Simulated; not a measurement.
Program: an electronic-structure code.

input.yaml

```yaml
accuracy: low
crystal:
  lattice:
    - [8.512544, 0.0, 0.0]
    - [-4.256272, 7.372079, 0.0]
    - [0.0, 0.0, 11.69228]
  atoms:
    - { symbol: K, position: [0.05886882, 0.52915829, 0.25972282] }
    - { symbol: K, position: [0.48342435, 0.51040816, 0.30845619] }
    - { symbol: K, position: [0.65146722, 0.04811789, 0.25718791] }
    - { symbol: K, position: [-0.13585192, 0.20778814, 0.0303101] }
    - { symbol: K, position: [0.78193233, 0.78119057, -0.03347847] }
    - { symbol: K, position: [0.25680558, -0.07442941, 0.01395951] }
    - { symbol: S, position: [0.57010373, 0.34536465, 0.07578876] }
    - { symbol: S, position: [0.6985237, 0.35742792, 0.39217573] }
    - { symbol: S, position: [0.26313945, 0.70343291, 0.53136788] }
    - { symbol: S, position: [0.42282474, 0.70817877, 0.1034484] }
    - { symbol: S, position: [-0.04430724, -0.11056042, 0.20983279] }
    - { symbol: S, position: [0.05109995, 0.15459043, 0.29471762] }
    - { symbol: K, position: [-0.03844903, 0.48307293, 0.79547554] }
    - { symbol: K, position: [0.37914359, 0.50943992, 0.67567197] }
    - { symbol: K, position: [0.46732453, -0.04473797, 0.7321638] }
    - { symbol: K, position: [-0.13700503, 0.12171612, 0.51457037] }
    - { symbol: K, position: [0.87925955, 0.6976564, 0.49105809] }
    - { symbol: S, position: [0.66075429, 0.31298738, 0.57542148] }
    - { symbol: S, position: [0.57527781, 0.31128393, 0.89062106] }
    - { symbol: S, position: [0.2887884, 0.59669193, 0.93150781] }
    - { symbol: S, position: [0.53227416, 0.74663947, 0.46488095] }
    - { symbol: S, position: [0.09249665, 0.00838032, 0.70469747] }
    - { symbol: S, position: [-0.05495405, 0.14683066, 0.77054166] }
total_charge: -1
basis:
  ecutwfc: 420.0
kpoints:
  mp_grid: { grid: [1, 1, 1] }
hamiltonian:
  xc: pbe
scf:
  occupations: { method: fermi_dirac, width: 0.05 }
  lower_state_search: "off"
  max_iter: 86
md:
  timestep: 2
  n_steps: 25
  ensemble: nvt_langevin
  temperature: 2400.0
  initial_velocities: maxwell_boltzmann
  seed: 995985
  friction: 1.0
  masses: [{ species: K, mass: 0.0 }]
```

Launched with:

```bash
$ dft run input.yaml --threads 1 --pin off --max-ram 3072MiB --backend cpu --events-out ev --progress --plain --runs-dir out
```

Q: Does this input run?

A: The input was rejected before any iteration.

```
Error: invalid value for `md.masses[].mass`: must be finite and > 0; got 0 u
```

Time and hardware: the PBE dynamics run behind this (23 atoms in its input) lasted 0.03 s of wall time on one thread of Arm Neoverse V2. The host was shared, so the time is rough. The program was a development build.
